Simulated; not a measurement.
# Sn3C2: what a guessed cell relaxes into

The task: take a trial cell of Sn3C2 to zero force and stress.

Method: DFT PBE, scalar-relativistic, plane waves, PAW.

1 further run of the same task is left out (it didn't finish).

## Step 1: The structure to begin with

The structure is trigonal, space group P-3m1 (No. 164). The conventional cell has a = 4.759 Å, b = 4.759 Å, c = 7.468 Å, α = 90.00°, β = 90.00°, γ = 120.00°. Around Sn (site symmetry 3m) lie 4 C at 2.86 to 2.97 Å. Around Sn (site symmetry -3m) lie 6 C at 3.31 Å. C (site symmetry 3m) has 7 Sn at 2.86 to 3.31 Å as nearest neighbours.

As a file:

```cif
data_structure
_symmetry_space_group_name_H-M 'P 1'
_symmetry_Int_Tables_number 1
_cell_length_a 4.7588
_cell_length_b 4.7588
_cell_length_c 7.4675
_cell_angle_alpha 90.000
_cell_angle_beta 90.000
_cell_angle_gamma 120.000
_cell_volume 146.46
loop_
_atom_site_label
_atom_site_type_symbol
_atom_site_fract_x
_atom_site_fract_y
_atom_site_fract_z
_atom_site_occupancy
Sn1 Sn 0.33333 0.66667 0.14544 1
Sn2 Sn 0.00000 0.00000 0.50000 1
Sn3 Sn 0.66667 0.33333 0.85456 1
C1 C 0.66667 0.33333 0.25187 1
C2 C 0.33333 0.66667 0.74813 1
```

A structure generator made this guess: species swapped into a database cell of Pm2O3 (P-3m1, No. 164), with C on the Pm sites and Sn on the O sites. The dimensions are guesses.

## Step 2: A first look at the guess

Contents of input.yaml:

```yaml
crystal:
  lattice:
    - [4.7588494, 0.0, 0.0]
    - [-2.3794247, 4.12128447, 0.0]
    - [0.0, 0.0, 7.46751566]
  atoms:
    - { symbol: Sn, position: [0.33333333, 0.66666667, 0.14544214] }
    - { symbol: Sn, position: [0.0, 0.0, 0.5] }
    - { symbol: Sn, position: [0.66666667, 0.33333333, 0.85455786] }
    - { symbol: C, position: [0.66666667, 0.33333333, 0.25186658] }
    - { symbol: C, position: [0.33333333, 0.66666667, 0.74813342] }
basis:
  ecutwfc: 420
kpoints:
  mp_grid: { grid: [6, 6, 4] }
hamiltonian:
  xc: pbe
scf:
  occupations: { method: gaussian, width: 0.1 }
  lower_state_search: "off"
output:
  forces: true
  stress: true
  eigenvalues: true
```

Launch:

```sh
$ dft run input.yaml --threads 1 --pin off --max-ram 2560MiB --backend cpu --events-out ev --progress --plain --runs-dir out
```

The program printed, cut to the lines that bear on the results:

```text
Warning: RAYON_NUM_THREADS=1 ignored (pool sized by the plan → 1); use --threads N
[...]
Pseudopotentials: kind: paw
Pseudopotential: Sn, paw, valence charge 14, recommended cutoff 420 eV (normal), Sn.paw
Pseudopotential: C, paw, valence charge 4, recommended cutoff 420 eV (normal), C.paw
Functional definition: PBE
[...]
Crystal: 5 atoms, lattice volume = 146.457 Å³
Basis set: ecut = 420 eV, 2827 PW (Γ), exchange–correlation on 64×64×100 points (8 copies of the dense FFT grid, shifted against one another)
Bands: 30, of which v1, the nominal top of the filled ones, is band 25 counted from 1 (24 counted from 0)
Symmetry: 12 space group operations
Space group: P-3m1 (ITA 164), of the structure as read, at distance tolerance 5.3e-5 Å
[...]
SCF converged after 7 iterations
Free energy (F): -18564.202748 eV
[...]
E sigma→0 (E₀):  -18564.195598 eV
Entropy (-TS):   -0.014300 eV (-2.860 meV/atom)
Fermi energy:    5.391720 eV
[...]
--- Forces (eV/Å), atoms counted from 1 ---
  atom   1  Sn    -0.00000000     0.00000000     0.12904867
  atom   2  Sn     0.00000000     0.00000000     0.00000000
  atom   3  Sn    -0.00000000    -0.00000000    -0.12904867
  atom   4  C      0.00000000    -0.00000000    -0.51170240
  atom   5  C      0.00000000     0.00000000     0.51170240
[...]
--- Stress (GPa, compression-positive) ---
      -13.400401      -0.000000       0.000000
        0.000000     -13.400401       0.000000
        0.000000       0.000000     -10.609953
  P = ⅓ Tr σ = -12.4703 GPa (-124.703 kbar)
--- Band table (eV; the first three rows and the last of 24) ---
[...]
```

Wall time 11 s (1 thread of AMD EPYC (Zen 3), shared host); peak memory 0.43 GiB.

Read-out: pressure -12.5 GPa, largest force 0.51 eV/Å, gap on this mesh none (metal). A guess like this is first relaxed loosely on the coarse mesh.

[end of part 1 of 3]
